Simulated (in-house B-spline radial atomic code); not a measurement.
# Lr²⁰⁺: ionisation energy by several methods

Aim: the ionisation energy of Lr²⁰⁺ by several methods, each as the difference of two self-consistent energies (Lr²⁰⁺ and the next ion, [Xe] 4f14 5d10 5f2 6s2).

Method: scalar-relativistic (X2C), several functionals, spin-polarised, exact exchange averaged over the configuration; spherical all-electron atom at the radial basis limit. Code: in-house B-spline radial atomic code version 1.

## (1) The system

```
element       : lawrencium (Z = 103)
charge        : +20
electrons     : 83
configuration : [Xe] 4f14 5d10 5f3 6s2
nucleus       : Fermi, rms radius 5.947 fm
```

The outer shells:

[Xe] 4f14 5d10 5f3 6s2
```
[Xe] core
4f [↑↓][↑↓][↑↓][↑↓][↑↓][↑↓][↑↓]
5d [↑↓][↑↓][↑↓][↑↓][↑↓]
5f [↑ ][↑ ][↑ ][  ][  ][  ][  ]
6s [↑↓]
```

Where spins are not typed, each open shell is filled with up spins first.

## (2) ωB97X

Settings, as recorded:

```ini
Z = 103
electrons = 83.0
configuration = [Xe] 4f14 5d10 5f3 6s2
hamiltonian = x2c
method = wb97x
spin_polarised = True
nucleus = fermi
rms_radius = 5.946506266393366
mass_number = 266
atomic_mass = 266.119874
speed_of_light = 137.035999084
exact_exchange = averaged over the configuration
```

The run is started by

```bash
$ python run_scf.py task.json out
```

The settings of every run stand in task.json; they run in order.

Main fields of the result record, rounded:

```text
status: converged
scf [iteration, energy, orbital gradient]:
  - [1, -37374.8917971, 2.66]
  - [2, -37415.4451408, 0.881]
  - [3, -37423.402881, 0.256]
  - [4, -37423.9415389, 0.0835]
  - [5, -37423.9855798, 0.0256]
  - [6, -37423.9926387, 0.00808]
  - [7, -37423.9930603, 0.000238]
  - [8, -37423.9930603, 1.61e-05]
  - [9, -37423.9930603, 7.28e-07]
energy [hartree]: {"total": -37423.9930603, "kinetic": 49379.5656281, "nuclear": -98543.623434, "coulomb": 12328.3420485, "exact_exchange": -102.174198044, "xc": -486.103104879}
orbitals [hartree, bohr; first row names the columns]:
  - ["name", "occ", "eps", "<r>", "<r^2>", "<1/r>", "r_max"]
  - ["1s up", 1.0, -5643.3987, 0.010412, 0.00016092, 184.2, 0.0053575]
  - ["1s down", 1.0, -5643.399, 0.010412, 0.00016092, 184.2, 0.0053575]
  - ["2s up", 1.0, -1118.5058, 0.046734, 0.0026679, 45.041, 0.039889]
  - ["2s down", 1.0, -1118.5044, 0.046734, 0.0026679, 45.041, 0.039889]
  - ["2p up", 3.0, -900.47004, 0.045281, 0.0025389, 29.017, 0.034578]
  - ["2p down", 3.0, -900.46868, 0.045281, 0.0025388, 29.017, 0.034578]
  - ["3s up", 1.0, -305.65166, 0.12326, 0.01757, 15.479, 0.11491]
  - ["3s down", 1.0, -305.61652, 0.12325, 0.017568, 15.481, 0.1149]
  - ["3p up", 3.0, -246.29672, 0.12954, 0.019611, 11.326, 0.1197]
  - ["3p down", 3.0, -246.25789, 0.12953, 0.019609, 11.327, 0.11969]
  - ["3d up", 5.0, -199.09078, 0.12001, 0.016832, 9.9787, 0.099035]
  - ["3d down", 5.0, -199.05614, 0.12, 0.016829, 9.9796, 0.099027]
  - ["4s up", 1.0, -95.42639, 0.26519, 0.07959, 6.4604, 0.25477]
  - ["4s down", 1.0, -95.40647, 0.2652, 0.079594, 6.459, 0.25479]
  - ["4p up", 3.0, -75.926471, 0.28894, 0.09498, 5.051, 0.2761]
  - ["4p down", 3.0, -75.90923, 0.28891, 0.094957, 5.0507, 0.27612]
  - ["4d up", 5.0, -58.109877, 0.30011, 0.10358, 4.4399, 0.28008]
  - ["4d down", 5.0, -58.088999, 0.30004, 0.10352, 4.4402, 0.2801]
  - ["5s up", 1.0, -34.936494, 0.52889, 0.31245, 2.9249, 0.51273]
  - ["5s down", 1.0, -34.833789, 0.52818, 0.31164, 2.9309, 0.51236]
  - ["5p up", 3.0, -28.371385, 0.59073, 0.39063, 2.3753, 0.57]
  - ["5p down", 3.0, -28.246438, 0.58998, 0.38971, 2.3796, 0.5694]
  - ["4f up", 7.0, -41.192436, 0.28816, 0.096064, 4.0776, 0.23775]
  - ["4f down", 7.0, -41.153865, 0.28813, 0.096013, 4.0773, 0.23786]
  - ["5d up", 5.0, -21.877144, 0.6588, 0.48859, 2.037, 0.6273]
  - ["5d down", 5.0, -21.728104, 0.65831, 0.48804, 2.0393, 0.62622]
  - ["5f up", 3.0, -15.770629, 0.74554, 0.63158, 1.7199, 0.6893]
  - ["6s up", 1.0, -16.597157, 0.97139, 1.0454, 1.4953, 0.96749]
  - ["6s down", 1.0, -16.504798, 0.97466, 1.0521, 1.4869, 0.96896]
sum_r [bohr^k]: {"-1": 1024.657, "1": 27.27587, "2": 15.29151}
ionisation_energy [hartree]: 16.0806832
```

It took 3.5 s on 1 thread, shared host.

The run also solves the next ion with the same method; the record keeps the difference, ionisation_energy.

## (3) B97-1

The settings differ from step 2 so:

```diff
@@ -4,3 +4,3 @@
 hamiltonian = x2c
-method = wb97x
+method = b97_1
 spin_polarised = True
```

From the record:

```text
status: converged
scf [iteration, energy, orbital gradient]:
  - [1, -37372.2047078, 2.69]
  - [2, -37412.2227429, 0.899]
  - [3, -37420.6963998, 0.265]
  - [4, -37421.2586299, 0.0831]
  - [5, -37421.3019085, 0.0276]
  - [6, -37421.3094023, 0.00822]
  - [7, -37421.3098571, 9.33e-05]
  - [8, -37421.3098571, 6.78e-06]
  - [9, -37421.3098571, 2.45e-07]
energy [hartree]: {"total": -37421.3098571, "kinetic": 49370.4474394, "nuclear": -98533.7119524, "coulomb": 12327.7069795, "exact_exchange": -120.732685394, "xc": -465.019638188}
orbitals [hartree, bohr; first row names the columns]:
  - ["name", "occ", "eps", "<r>"]
  - ["1s up", 1.0, -5644.7615, 0.010412]
  - ["1s down", 1.0, -5644.7618, 0.010412]
  - ["2s up", 1.0, -1119.0944, 0.046736]
  - ["2s down", 1.0, -1119.0927, 0.046736]
  - ["2p up", 3.0, -900.95431, 0.045284]
  - ["2p down", 3.0, -900.95263, 0.045284]
  - ["3s up", 1.0, -305.89462, 0.12326]
  - ["3s down", 1.0, -305.85889, 0.12326]
  - ["3p up", 3.0, -246.48712, 0.12955]
  - ["3p down", 3.0, -246.4476, 0.12954]
  - ["3d up", 5.0, -199.23033, 0.12002]
  - ["3d down", 5.0, -199.19364, 0.12001]
  - ["4s up", 1.0, -95.480698, 0.26522]
  - ["4s down", 1.0, -95.458043, 0.26523]
  - ["4p up", 3.0, -75.954517, 0.28897]
  - ["4p down", 3.0, -75.933618, 0.28894]
  - ["4d up", 5.0, -58.108166, 0.30013]
  - ["4d down", 5.0, -58.08353, 0.30005]
  - ["5s up", 1.0, -34.892634, 0.52877]
  - ["5s down", 1.0, -34.787285, 0.52811]
  - ["5p up", 3.0, -28.301961, 0.59062]
  - ["5p down", 3.0, -28.174671, 0.58987]
  - ["4f up", 7.0, -41.153398, 0.28818]
  - ["4f down", 7.0, -41.110719, 0.28813]
  - ["5d up", 5.0, -21.78222, 0.65879]
  - ["5d down", 5.0, -21.629217, 0.65827]
  - ["5f up", 3.0, -15.663819, 0.74637]
  - ["6s up", 1.0, -16.49857, 0.97466]
  - ["6s down", 1.0, -16.404291, 0.97852]
sum_r [bohr^k]: {"-1": 1024.528, "1": 27.28512, "2": 15.31309}
ionisation_energy [hartree]: 16.0811182
```

It took 1.2 s on 1 thread, shared host.

## (4) r2SCAN0

The settings differ from step 3 so:

```diff
@@ -4,3 +4,3 @@
 hamiltonian = x2c
-method = b97_1
+method = r2scan0
 spin_polarised = True
```

From the record:

```text
status: converged
scf [iteration, energy, orbital gradient]:
  - [1, -37419.7345438, 0.275]
  - [2, -37419.759763, 0.00264]
  - [3, -37419.7597766, 0.00133]
  - [4, -37419.7597784, 0.000743]
  - [5, -37419.7597789, 5.29e-05]
  - [6, -37419.7597789, 1.24e-05]
  - [7, -37419.7597789, 1.42e-06]
  - [8, -37419.7597789, 2.13e-07]
energy [hartree]: {"total": -37419.7597789, "kinetic": 49358.0480418, "nuclear": -98520.3077419, "coulomb": 12326.6667274, "exact_exchange": -143.74067698, "xc": -440.426129202}
orbitals [hartree, bohr; first row names the columns]:
  - ["name", "occ", "eps", "<r>"]
  - ["1s up", 1.0, -5650.5112, 0.010413]
  - ["1s down", 1.0, -5650.5119, 0.010413]
  - ["2s up", 1.0, -1121.4971, 0.046729]
  - ["2s down", 1.0, -1121.4964, 0.046729]
  - ["2p up", 3.0, -902.8232, 0.045285]
  - ["2p down", 3.0, -902.8222, 0.045284]
  - ["3s up", 1.0, -307.16161, 0.1232]
  - ["3s down", 1.0, -307.11378, 0.12319]
  - ["3p up", 3.0, -247.46027, 0.1295]
  - ["3p down", 3.0, -247.40743, 0.12949]
  - ["3d up", 5.0, -199.89136, 0.12005]
  - ["3d down", 5.0, -199.8441, 0.12003]
  - ["4s up", 1.0, -96.196574, 0.26511]
  - ["4s down", 1.0, -96.175062, 0.26516]
  - ["4p up", 3.0, -76.529795, 0.28862]
  - ["4p down", 3.0, -76.514624, 0.28863]
  - ["4d up", 5.0, -58.479306, 0.2999]
  - ["4d down", 5.0, -58.459138, 0.29985]
  - ["5s up", 1.0, -35.118345, 0.53027]
  - ["5s down", 1.0, -34.988021, 0.52924]
  - ["5p up", 3.0, -28.515091, 0.59138]
  - ["5p down", 3.0, -28.348396, 0.59047]
  - ["4f up", 7.0, -41.343834, 0.28822]
  - ["4f down", 7.0, -41.295509, 0.28822]
  - ["5d up", 5.0, -21.906, 0.65898]
  - ["5d down", 5.0, -21.705004, 0.65859]
  - ["5f up", 3.0, -15.686261, 0.74629]
  - ["6s up", 1.0, -16.496465, 0.97486]
  - ["6s down", 1.0, -16.384767, 0.9779]
sum_r [bohr^k]: {"-1": 1024.333, "1": 27.29004, "2": 15.31986}
ionisation_energy [hartree]: 16.0748292
```

It took 1.3 s on 1 thread, shared host.

Meta-GGA runs start from a PBE run whose iterations are not counted.

## (5) Results

| method | rung | total energy (hartree) | ΔSCF (eV) | −ε highest (eV) | ΔSCF less tabulated (eV) |
| --- | --- | --- | --- | --- | --- |
| B97-1 | global hybrid | -37421.3099 | 437.59 | 426.23 (5f up) | -21.41 |
| r2SCAN0 | global hybrid | -37419.7598 | 437.42 | 426.84 (5f up) | -21.58 |
| ωB97X | range-separated hybrid | -37423.9931 | 437.58 | 429.14 (5f up) | -21.42 |

What this shows: Against the tabulated ionisation energy, 459 ± 24 eV (tabulated theoretical; NIST Atomic Spectra Database), the best here is B97-1 (-21.41 eV) and the worst r2SCAN0 (-21.58 eV, or 4.7 %). The table's own uncertainty is as large as these misses, so the order means little. All methods miss on the same side by much the same amount, which points to something that they share. Relativistic terms that these runs lack can be as large as the gaps between close methods, so the nearest may be so by luck. Spin-orbit coupling is left out. Open shells are averaged (over orientations, and over spins where the run is restricted), while tables refer to the lowest levels.

Cost against accuracy (CPU time on one thread of a shared host; * marks runs that also wrote radial tables):

| method | CPU time | miss (eV) |
| --- | --- | --- |
| B97-1 | 1.2 s | -21.41 |
| r2SCAN0 | 1.3 s | -21.58 |
| ωB97X | 3.5 s | -21.42 |
